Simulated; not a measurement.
# Ti2Rh: relaxation and properties

This session takes Ti2Rh and sets out to relax cell and atoms, compute bands, density of states and charges and measure the bulk modulus from energies at several volumes.

Method: DFT r2SCAN, scalar-relativistic, plane waves, PAW.

## 1. The starting structure

Symmetry: I4/mmm, No. 139, tetragonal system. Conventional cell: a = 3.052 Å, b = 3.052 Å, c = 9.816 Å, α = 90.00°, β = 90.00°, γ = 90.00°. Ti (site symmetry 4mm) has 5 Rh at 2.68 to 3.32 Å and 9 Ti at 2.77 to 3.17 Å as nearest neighbours. Rh (site symmetry 4/mmm) has 8 Ti at 2.68 Å and 4 Rh at 3.05 Å as nearest neighbours.

As a file:

```cif
data_structure
_symmetry_space_group_name_H-M 'I4/mmm'
_symmetry_Int_Tables_number 139
_cell_length_a 3.0520
_cell_length_b 3.0520
_cell_length_c 9.8159
_cell_angle_alpha 90.000
_cell_angle_beta 90.000
_cell_angle_gamma 90.000
_cell_volume 91.43
loop_
_atom_site_label
_atom_site_type_symbol
_atom_site_symmetry_multiplicity
_atom_site_Wyckoff_symbol
_atom_site_fract_x
_atom_site_fract_y
_atom_site_fract_z
_atom_site_occupancy
Ti1 Ti 4 e 0.50000 0.50000 0.16158 1
Rh1 Rh 2 a 0.00000 0.00000 0.00000 1
```

Source of the structure: the Materials Project (structure only).

## 2. Probe: one point at the start

input.yaml

```yaml
crystal:
  lattice:
    - [-1.52599509, 1.52599509, 4.9079679]
    - [1.52599509, -1.52599509, 4.9079679]
    - [1.52599509, 1.52599509, -4.9079679]
  atoms:
    - { symbol: Ti, position: [0.66157894, 0.66157894, 0.0] }
    - { symbol: Ti, position: [0.33842106, 0.33842106, 0.0] }
    - { symbol: Rh, position: [0.0, 0.0, 0.0] }
basis:
  ecutwfc: 500
kpoints:
  mp_grid: { grid: [8, 8, 8] }
hamiltonian:
  xc: r2scan
scf:
  occupations: { method: gaussian, width: 0.1 }
output:
  forces: true
  stress: true
  eigenvalues: true
```

Command:

```bash
> dft run input.yaml --threads 1 --pin off --max-ram 2560MiB --backend cpu --events-out ev --progress --plain --runs-dir out
```

Log, cut to the lines that bear on the results:

```text
Warning: RAYON_NUM_THREADS=1 ignored (pool sized by the plan → 1); use --threads N
[...]
Pseudopotentials: kind: paw
Pseudopotential: Ti, paw, valence charge 12, recommended cutoff 500 eV (meta_gga), Ti.paw
Pseudopotential: Rh, paw, valence charge 17, recommended cutoff 500 eV (meta_gga), Rh.paw
Functional definition: r2SCAN
[...]
Crystal: 3 atoms, lattice volume = 45.716 Å³
Basis set: ecut = 500 eV, 1173 PW (Γ), FFT grids on a1+a3, a2+a3, a3, exchange–correlation on 96×96×160 points (64 copies of the dense FFT grid, shifted against one another)
Bands: 25, of which v1, the nominal top of the filled ones, is band 21 counted from 1 (20 counted from 0)
Symmetry: 16 space group operations
[...]
SCF converged after 8 iterations
Free energy (F): -11426.040346 eV
[...]
E sigma→0 (E₀):  -11426.037135 eV
Entropy (-TS):   -0.006422 eV (-2.141 meV/atom)
Fermi energy:    16.997843 eV
[...]
--- Forces (eV/Å), atoms counted from 1 ---
  atom   1  Ti     0.00000000     0.00000000     0.00502063
  atom   2  Ti     0.00000000    -0.00000000    -0.00502063
  atom   3  Rh    -0.00000000     0.00000000     0.00000000
[...]
--- Stress (GPa, compression-positive) ---
       -0.296872       0.000000       0.000000
        0.000000      -0.296872       0.000000
        0.000000       0.000000      -0.615523
  P = ⅓ Tr σ = -0.4031 GPa (-4.031 kbar)
--- Band table (eV; the first three rows and the last of 59) ---
[... band rows left out ...]
[...]
```

Run time: 9.4 s. Hardware: 1 thread of Arm Neoverse V1, shared host; peak memory 0.45 GiB.

The probe gives pressure -0.4 GPa, largest force 0.01 eV/Å, gap on this mesh none (metal). The gap decides the next run's mesh: 20×20×20 points.

## 3. Relaxing cell and atoms

input.yaml, as its differences from that of step 2:

```diff
@@ -12,3 +12,3 @@
 kpoints:
-  mp_grid: { grid: [8, 8, 8] }
+  mp_grid: { grid: [20, 20, 20] }
 hamiltonian:
@@ -21 +21,6 @@
   eigenvalues: true
+relax:
+  adjacent_minimum: "off"
+  f_tol: 0.005
+  max_steps: 80
+  cell: { stress_tol: 0.05 }
```

Command:

```bash
> dft run input.yaml --threads 1 --pin off --max-ram 2560MiB --backend cpu --events-out ev --progress --plain --runs-dir out
```

Log:

```text
Warning: RAYON_NUM_THREADS=1 ignored (pool sized by the plan → 1); use --threads N
basis.fft_grid_basis auto: the FFT boxes are laid along the combinations [[1, 0, 1], [0, 1, 1], [0, 0, 1]] of the cell's own vectors, 3.052, 3.052 and 5.361 Å long. The dense box has 24×24×40 points. Along the cell's own vectors, as sized, it would have 40×40×40, 2.78 times as many. Of the 16 symmetry operations that the crystal satisfies within crystal.symmetry.tolerance (time reversal apart; of a slab, those that keep its plane) the dense box along the cell's own vectors carries 16, and the one as laid loses 12 of those. basis.fft_grid_basis: typed keeps the cell's own vectors: state it where this run's energies or levels are differenced outside the engine with another run's, or held beside a run that keeps those vectors.
Engine: dft, aarch64-unknown-linux-gnu
Pseudopotentials: kind: paw
Pseudopotential: Ti, paw, valence charge 12, recommended cutoff 500 eV (meta_gga), Ti.paw
Pseudopotential: Rh, paw, valence charge 17, recommended cutoff 500 eV (meta_gga), Rh.paw
Functional definition: r2SCAN
  parameter k0 = 0.174
  parameter k1 = 0.065
  parameter a1 = 4.9479
  exchange = r2scan_x(k0 = k0, k1 = k1, a1 = a1)
  correlation = r2scan_c
Crystal: 3 atoms, lattice volume = 45.716 Å³
Basis set: ecut = 500 eV, 1173 PW (Γ), FFT grids on a1+a3, a2+a3, a3, exchange–correlation on 96×96×160 points (64 copies of the dense FFT grid, shifted against one another)
Bands: 25, of which v1, the nominal top of the filled ones, is band 21 counted from 1 (20 counted from 0)
Symmetry: 16 space group operations
Space group: I4/mmm (ITA 139), of the structure as read, at distance tolerance 3.6e-5 Å
k-points: 641 of 8000
Non-local potential: Ti, projectors of the file, l = 0: 3, l = 1: 2, l = 2: 3, l = 3: 1
Non-local potential: Rh, projectors of the file, l = 0: 3, l = 1: 2, l = 2: 2, l = 3: 1
PAW form: soft (Blöchl's): semilocal exchange-correlation on the pseudo side does not see the compensation charge
PAW frozen core: Ti, regenerated for the run's functional (the file was generated under x = pbe(κ = 0.804, μ = 0.2195149727645171), c = pbe(β = 0.06672455060314922))
PAW frozen core: Rh, regenerated for the run's functional (the file was generated under x = pbe(κ = 0.804, μ = 0.2195149727645171), c = pbe(β = 0.06672455060314922))
PAW one-centre angular grid: Ti, 590 points (default); XC on 160 Gauss nodes
PAW one-centre angular grid: Rh, 590 points (default); XC on 160 Gauss nodes
Initial density: superposition of atomic densities (neutral atoms: chi_scale 0, normalization atom), corrected by the library's trained network
Initial wavefunctions: pseudopotential atomic-orbital guess
Functional: x = r2scan, c = r2scan; τ floored in thin density (d = 2e-4 eV/Å³)
SCF iter   1: F=—  HF=-11426.045015 eV  |F-HF|=—  |Δ(HF+E_count)|=         —  Δρ=2.56e-2  dr2=5.61e-1  dr2_τ=4.08e-2  ethr=1.77e-3  ⟨swp⟩=3.3  Hψ=53519  notcnv=0
preconditioner: auto → Kerker (q_TF=auto, 2.679 Å⁻¹)  [metal: Δε(μ)=0.004 eV  Ē_g=4.422 eV  σ=0.100 eV  W_gap=0.02  n_scr=12 (ndim 8)  ℏωp=22.6 eV  f_vac=0.000  D(μ)=1.58/eV (n_scr^D=10)]
SCF iter   2: F=—  HF=-11426.052816 eV  |F-HF|=—  |Δ(HF+E_count)|=   7.80e-3  Δρ=1.50e-2  dr2=8.64e-2  dr2_τ=2.53e-2  ethr=1.37e-3  ⟨swp⟩=2.0  Hψ=23887  notcnv=0  defer=191
SCF iter   3: F=—  HF=-11426.050078 eV  |F-HF|=—  |Δ(HF+E_count)|=   2.74e-3  Δρ=5.65e-3  dr2=1.86e-2  dr2_τ=3.51e-4  ethr=2.11e-4  ⟨swp⟩=2.0  Hψ=22899  notcnv=0  defer=191
SCF iter   4: F=—  HF=-11426.049132 eV  |F-HF|=—  |Δ(HF+E_count)|=   9.46e-4  Δρ=1.78e-3  dr2=2.48e-3  dr2_τ=1.19e-4  ethr=4.53e-5  ⟨swp⟩=2.4  Hψ=20210  notcnv=0  defer=191
SCF iter   5: F=—  HF=-11426.049037 eV  |F-HF|=—  |Δ(HF+E_count)|=   9.50e-5  Δρ=5.59e-4  dr2=3.70e-4  dr2_τ=1.30e-5  ethr=6.05e-6  ⟨swp⟩=2.0  Hψ=21247  notcnv=0  defer=191
SCF iter   6: F=—  HF=-11426.049005 eV  |F-HF|=—  |Δ(HF+E_count)|=   3.21e-5  Δρ=1.11e-4  dr2=8.15e-6  dr2_τ=3.09e-7  ethr=9.02e-7  ⟨swp⟩=2.0  Hψ=19847  notcnv=0  defer=191
SCF iter   7: F=—  HF=-11426.049003 eV  |F-HF|=—  |Δ(HF+E_count)|=   2.34e-6  Δρ=4.64e-5  dr2=1.37e-6  dr2_τ=6.32e-8  ethr=1.99e-8  ⟨swp⟩=2.0  Hψ=21806  notcnv=0  defer=191
SCF iter   8: F=-11426.049003 eV  HF=-11426.049003 eV  |F-HF|=2.35e-8  |Δ(HF+E_count)|=   3.16e-8  Δρ=1.18e-5  dr2=7.99e-8  dr2_τ=2.41e-9  ethr=2.44e-10  ⟨swp⟩=4.0  Hψ=61194  notcnv=0
the search or the solves at the SCF's close seem to have found levels that the self-consistency loop had missed (the run counts 5). By its estimate they hold under 1e-12 electrons; where the run keeps them, the occupations were computed again with them
SCF 1 converged in 8 iterations: F = -11426.049003 eV  dr2 = 7.99e-8
relax step   1: F+E_penalty+E_count = -11426.04900297 eV  Δ(F+E_penalty+E_count) = +0.000e0 eV  max|allowed force component| = 6.587e-3 eV/Å  Δτ_max = 0.0000 Å  P = -0.427 GPa  Ω = 45.716 Å³  (8 SCF iters, dr2 threshold 1.00e-7 eV, accepted)
Crystal: 3 atoms, lattice volume = 45.508 Å³
Initial density: handed on by an earlier stage of this run
Initial wavefunctions: those handed on with the density
iter 1 solved again at ethr=8.80e-6 eV; its pass at ethr=3.10e-3 eV (dr2=3.61e-3 eV) is discarded
SCF iter   1: F=—  HF=-11426.048156 eV  |F-HF|=—  |Δ(HF+E_count)|=         —  Δρ=1.92e-3  dr2=3.48e-3  dr2_τ=8.47e-4  ethr=8.80e-6  ⟨swp⟩=1.0  Hψ=72377  notcnv=0
preconditioner: auto → Kerker (q_TF=auto, 2.681 Å⁻¹)  [metal: Δε(μ)=0.012 eV  Ē_g=4.234 eV  σ=0.100 eV  W_gap=0.07  n_scr=12 (ndim 8)  ℏωp=22.7 eV  f_vac=0.000  D(μ)=1.20/eV (n_scr^D=10)]
SCF iter   2: F=—  HF=-11426.049196 eV  |F-HF|=—  |Δ(HF+E_count)|=   1.04e-3  Δρ=1.25e-3  dr2=8.27e-4  dr2_τ=2.03e-4  ethr=8.48e-6  ⟨swp⟩=2.0  Hψ=19846  notcnv=0
SCF iter   3: F=—  HF=-11426.049128 eV  |F-HF|=—  |Δ(HF+E_count)|=   6.72e-5  Δρ=2.61e-4  dr2=5.04e-5  dr2_τ=1.95e-6  ethr=2.02e-6  ⟨swp⟩=2.0  Hψ=17668  notcnv=0
SCF iter   4: F=—  HF=-11426.049122 eV  |F-HF|=—  |Δ(HF+E_count)|=   6.26e-6  Δρ=1.32e-4  dr2=1.54e-5  dr2_τ=8.05e-7  ethr=1.23e-7  ⟨swp⟩=2.0  Hψ=27228  notcnv=0
SCF iter   5: F=—  HF=-11426.049121 eV  |F-HF|=—  |Δ(HF+E_count)|=   1.51e-6  Δρ=5.73e-5  dr2=2.48e-6  dr2_τ=1.25e-7  ethr=3.76e-8  ⟨swp⟩=1.0  Hψ=16056  notcnv=0
SCF iter   6: F=-11426.049120 eV  HF=-11426.049121 eV  |F-HF|=9.52e-8  |Δ(HF+E_count)|=   9.60e-8  Δρ=1.48e-5  dr2=1.30e-7  dr2_τ=5.53e-9  ethr=7.32e-10  ⟨swp⟩=3.0  Hψ=61275  notcnv=0
SCF 2 converged in 6 iterations: F = -11426.049120 eV  dr2 = 1.30e-7
relax step   2: F+E_penalty+E_count = -11426.04912045 eV  Δ(F+E_penalty+E_count) = -1.175e-4 eV  max|allowed force component| = 3.148e-3 eV/Å  Δτ_max = 0.0001 Å  P = +0.388 GPa  Ω = 45.508 Å³  energy of the carried Pulay correction = +9.671e-5 eV  (6 SCF iters, dr2 threshold 3.00e-7 eV, accepted)
Crystal: 3 atoms, lattice volume = 45.606 Å³
iter 1 solved again at ethr=1.96e-6 eV; its pass at ethr=3.10e-3 eV (dr2=8.03e-4 eV) is discarded
SCF iter   1: F=—  HF=-11426.048972 eV  |F-HF|=—  |Δ(HF+E_count)|=         —  Δρ=9.12e-4  dr2=7.83e-4  dr2_τ=2.04e-4  ethr=1.96e-6  ⟨swp⟩=1.0  Hψ=71738  notcnv=0
preconditioner: auto → Kerker (q_TF=auto, 2.680 Å⁻¹)  [metal: Δε(μ)=0.002 eV  Ē_g=4.236 eV  σ=0.100 eV  W_gap=0.01  n_scr=12 (ndim 8)  ℏωp=22.7 eV  f_vac=0.000  D(μ)=1.22/eV (n_scr^D=10)]
SCF iter   2: F=—  HF=-11426.049224 eV  |F-HF|=—  |Δ(HF+E_count)|=   2.52e-4  Δρ=5.92e-4  dr2=1.87e-4  dr2_τ=4.58e-5  ethr=1.91e-6  ⟨swp⟩=2.0  Hψ=19781  notcnv=0
SCF iter   3: F=—  HF=-11426.049203 eV  |F-HF|=—  |Δ(HF+E_count)|=   2.05e-5  Δρ=1.27e-4  dr2=1.15e-5  dr2_τ=4.48e-7  ethr=4.55e-7  ⟨swp⟩=2.0  Hψ=17668  notcnv=0
SCF iter   4: F=—  HF=-11426.049202 eV  |F-HF|=—  |Δ(HF+E_count)|=   1.14e-6  Δρ=5.95e-5  dr2=3.05e-6  dr2_τ=1.70e-7  ethr=2.81e-8  ⟨swp⟩=2.0  Hψ=27229  notcnv=0
SCF iter   5: F=—  HF=-11426.049202 eV  |F-HF|=—  |Δ(HF+E_count)|=   3.26e-7  Δρ=2.74e-5  dr2=5.43e-7  dr2_τ=2.77e-8  ethr=7.44e-9  ⟨swp⟩=1.1  Hψ=16347  notcnv=0
SCF iter   6: F=-11426.049202 eV  HF=-11426.049202 eV  |F-HF|=1.47e-8  |Δ(HF+E_count)|=   2.22e-8  Δρ=6.28e-6  dr2=2.17e-8  dr2_τ=1.01e-9  ethr=7.32e-10  ⟨swp⟩=4.0  Hψ=50450  notcnv=0
SCF 3 converged in 6 iterations: F = -11426.049202 eV  dr2 = 2.17e-8
relax step   3: F+E_penalty+E_count = -11426.04920186 eV  Δ(F+E_penalty+E_count) = -8.141e-5 eV  max|allowed force component| = 6.971e-4 eV/Å  Δτ_max = 0.0001 Å  P = +0.000 GPa  Ω = 45.606 Å³  energy of the carried Pulay correction = +5.116e-5 eV  (6 SCF iters, dr2 threshold 3.00e-7 eV, accepted)
Initial wavefunctions: pseudopotential atomic-orbital guess (no wavefunctions were taken with the density)
iter 1 solved again at ethr=7.87e-9 eV; its pass at ethr=3.10e-3 eV (dr2=3.22e-6 eV) is discarded
SCF iter   1: F=—  HF=-11426.049152 eV  |F-HF|=—  |Δ(HF+E_count)|=         —  Δρ=8.17e-6  dr2=2.13e-8  dr2_τ=1.98e-8  ethr=7.87e-9  ⟨swp⟩=3.6  Hψ=107780  notcnv=0
preconditioner: auto → Kerker (q_TF=auto, 2.680 Å⁻¹)  [metal: Δε(μ)=0.003 eV  Ē_g=4.232 eV  σ=0.100 eV  W_gap=0.01  n_scr=12 (ndim 8)  ℏωp=22.7 eV  f_vac=0.000  D(μ)=1.21/eV (n_scr^D=10)]
SCF iter   2: F=—  HF=-11426.049152 eV  |F-HF|=—  |Δ(HF+E_count)|=   1.03e-8  Δρ=4.21e-6  dr2=7.79e-9  dr2_τ=1.80e-9  ethr=5.21e-11  ⟨swp⟩=2.0  Hψ=21657  notcnv=0
SCF iter   3: F=—  HF=-11426.049152 eV  |F-HF|=—  |Δ(HF+E_count)|=  5.42e-10  Δρ=2.43e-6  dr2=2.21e-9  dr2_τ=2.73e-10  ethr=1.90e-11  ⟨swp⟩=1.9  Hψ=17249  notcnv=0
SCF iter   4: F=—  HF=-11426.049152 eV  |F-HF|=—  |Δ(HF+E_count)|=  1.07e-10  Δρ=1.12e-6  dr2=6.59e-10  dr2_τ=6.55e-11  ethr=5.39e-12  ⟨swp⟩=1.9  Hψ=17640  notcnv=0
SCF iter   5: F=—  HF=-11426.049152 eV  |F-HF|=—  |Δ(HF+E_count)|=  3.64e-12  Δρ=2.45e-7  dr2=4.86e-11  dr2_τ=2.28e-12  ethr=1.61e-12  ⟨swp⟩=2.0  Hψ=21061  notcnv=0
SCF iter   6: F=-11426.049152 eV  HF=-11426.049152 eV  |F-HF|=1.82e-12  |Δ(HF+E_count)|=  5.46e-12  Δρ=4.92e-8  dr2=1.44e-12  dr2_τ=1.14e-13  ethr=1.00e-12  ⟨swp⟩=5.0  Hψ=63555  notcnv=0
SCF 4 converged in 6 iterations: F = -11426.049152 eV  dr2 = 1.44e-12
relax step   4: F+E_penalty+E_count = -11426.04915154 eV  Δ(F+E_penalty+E_count) = +5.033e-5 eV  max|allowed force component| = 7.092e-4 eV/Å  Δτ_max = 0.0000 Å  P = -0.000 GPa  Ω = 45.606 Å³  stress off target by 1.21e-2 GPa  SCF on the basis re-selected at this cell (its energy is not comparable with the rows above)  (6 SCF iters)
basis re-selected at this cell: Δ(F+E_penalty+E_count) = +5.033e-5 eV, ΔP = -0.001 GPa vs the last step (what re-selecting the basis moved, of the pressure what is left beyond the Pulay correction that the steps carried, after the strain that the cell walked since its last selection, with what the two solves' SCF thresholds leave and, on support functions, any second-order correction that the steps lacked; it is no measure of the basis error at this ecutwfc). This SCF's stress stands 1.21e-2 GPa from its target on what of the cell is left free (relax.cell.stress_tol is 5.00e-2 GPa) and its largest allowed force component is 7.09e-4 eV/Å (relax.f_tol is 5.00e-3 eV/Å): within both
SCF converged after 6 iterations
Free energy (F): -11426.049152 eV
Harris-Foulkes:  -11426.049152 eV  (|F-HF|=1.82e-12)
Internal energy: -11426.043079 eV  (E = F + TS)
E sigma→0 (E₀):  -11426.046115 eV
Entropy (-TS):   -0.006073 eV (-2.024 meV/atom)
Fermi energy:    17.041891 eV
--- Per-component energies (eV) ---
  E_band       = -449.430878
  E_kinetic    = 1120.711202
  E_local      = -3326.321966  (includes V_loc(G=0)·N_el)
  E_nonlocal   = 368.102511
  E_hartree    = 1282.691775
  E_xc         = -404.397199
  E_vxc        = -582.784267  (∫ρ·V_xc dr)
  E_paw        = -5717.324612  (= ΣΔE_a)
  E_vpaw       = -634.502045  (= ΣTr[D̂ρ^β])
  E_aug_tail   = 0.000782  (compensation charges beyond the density's cutoff)
  E_vtau       = 39.979331  (kinetic-family band-sum trace: ∫τ·v_τ [+ j·A + Jᵃ·Aᵃ] dr)
  E_ewald      = -4748.628698
  E_core_change = -0.876874  (= ΣΔE_core)
  E_smearing   = -0.006073  (= −TS)
  E_closure    = -0.000000  (closes the sum)
  Σ components = -11426.049152   (vs F -11426.049152, Δ=0.00e0)
--- Forces (eV/Å), atoms counted from 1 ---
  atom   1  Ti     0.00000000    -0.00000000     0.00070918
  atom   2  Ti     0.00000000    -0.00000000    -0.00070918
  atom   3  Rh     0.00000000    -0.00000000    -0.00000000
  max |Σ_I F_I| component: 4.51e-17 eV/Å
--- Stress (GPa, compression-positive) ---
       -0.006570       0.000000       0.000000
        0.000000      -0.006570       0.000000
        0.000000       0.000000       0.012135
  P = ⅓ Tr σ = -0.0003 GPa (-0.003 kbar)
--- Band table (eV; the first three rows and the last of 641) ---
  k-point 0: bands = ["-64.1036", "-42.1450", "-41.9926", "-31.2341", "-31.1235", "-31.1235", "-17.5180", "-17.2667", "-17.2667", "-17.0651", "-17.0213", "-17.0213", "9.7271", "12.3748", "12.3989", "14.4243", "14.5920", "14.5920", "15.1381", "15.4312", "18.5525", "18.5525", "18.7020", "18.7968", "19.2528"]
  k-point 1: bands = ["-64.1032", "-42.1421", "-41.9931", "-31.2338", "-31.1261", "-31.1260", "-17.5159", "-17.2738", "-17.2737", "-17.0588", "-17.0315", "-17.0249", "9.8341", "12.4226", "12.4568", "14.2614", "14.4886", "14.8121", "15.0710", "15.5384", "18.4142", "18.4781", "18.5578", "18.6956", "19.0474"]
  k-point 2: bands = ["-64.1020", "-42.1337", "-41.9946", "-31.2330", "-31.1337", "-31.1333", "-17.5107", "-17.2943", "-17.2907", "-17.0600", "-17.0441", "-17.0354", "10.1473", "12.5659", "12.6245", "14.0670", "14.2755", "14.8706", "15.1527", "15.7527", "17.8670", "18.1702", "18.5887", "18.6793", "18.9669"]
  k-point 640: bands = ["-64.1036", "-42.1398", "-41.9983", "-31.2329", "-31.1235", "-31.1235", "-17.4241", "-17.2670", "-17.2670", "-17.1658", "-17.0205", "-17.0205", "11.0342", "12.0886", "12.1499", "12.4764", "14.5207", "14.5207", "15.1877", "16.5063", "17.7360", "17.8390", "17.8390", "18.2988", "19.1189"]
--- Relaxed structure (3 steps of the walk, 3 accepted, 1 SCFs on fresh bases) ---
  F+E_penalty+E_count = -11426.04915154 eV   max|allowed force component| = 7.092e-4 eV/Å   (the final SCF, on the basis selected at the relaxed cell)
  cell:  # Å, volume = 45.6057 Å³
    - [-1.5247088912756348, 1.5247088912756348, 4.904391004525522]
    - [1.5247088912756348, -1.5247088912756348, 4.904391004525522]
    - [1.5247088912756348, 1.5247088912756348, -4.904391004525522]
  atoms:
    - { symbol: Ti, position: [0.6615799100062264, 0.6615799100062264, -4.729082082855363e-35] }
    - { symbol: Ti, position: [0.33842008999377343, 0.33842008999377343, -3.448831578303625e-35] }
    - { symbol: Rh, position: [-9.204438871784246e-22, -9.204438871783873e-22, 3.911137519174473e-35] }
```

Wall time 5.8 min (1 thread of Arm Neoverse V1, shared host); peak memory 1.1 GiB.

Relaxation path:

```csv
step,E - E(step 1) (eV/cell),largest force component (eV/Å),pressure (GPa),volume (Å³)
1,0.0000,0.0066,-0.43,45.72
2,-0.0001,0.0031,0.39,45.51
3,-0.0002,0.0007,0.00,45.61
4,-0.0001,0.0007,0.00,45.61
```

Step 1 is the start. Step 4 repeats the geometry before it on a plane-wave basis chosen anew for that cell, so its energy need not be comparable with the rows above.

Lengths and angles in the start's conventional setting:

|  | before | after | change |
| --- | --- | --- | --- |
| a (Å) | 3.052 | 3.049 | -0.1 % |
| b (Å) | 3.052 | 3.049 | -0.1 % |
| c (Å) | 9.816 | 9.809 | -0.1 % |
| volume (Å³/atom) | 15.24 | 15.20 | -0.2 % |
| shortest distance (Å) | 2.678 | 2.676 | -0.1 % |
| space group (0.01 Å) | I4/mmm | I4/mmm | same |

The run keeps the 16 symmetry operations of the start, so it could not have lowered the symmetry.

(Part 1 of 4 ends here.)
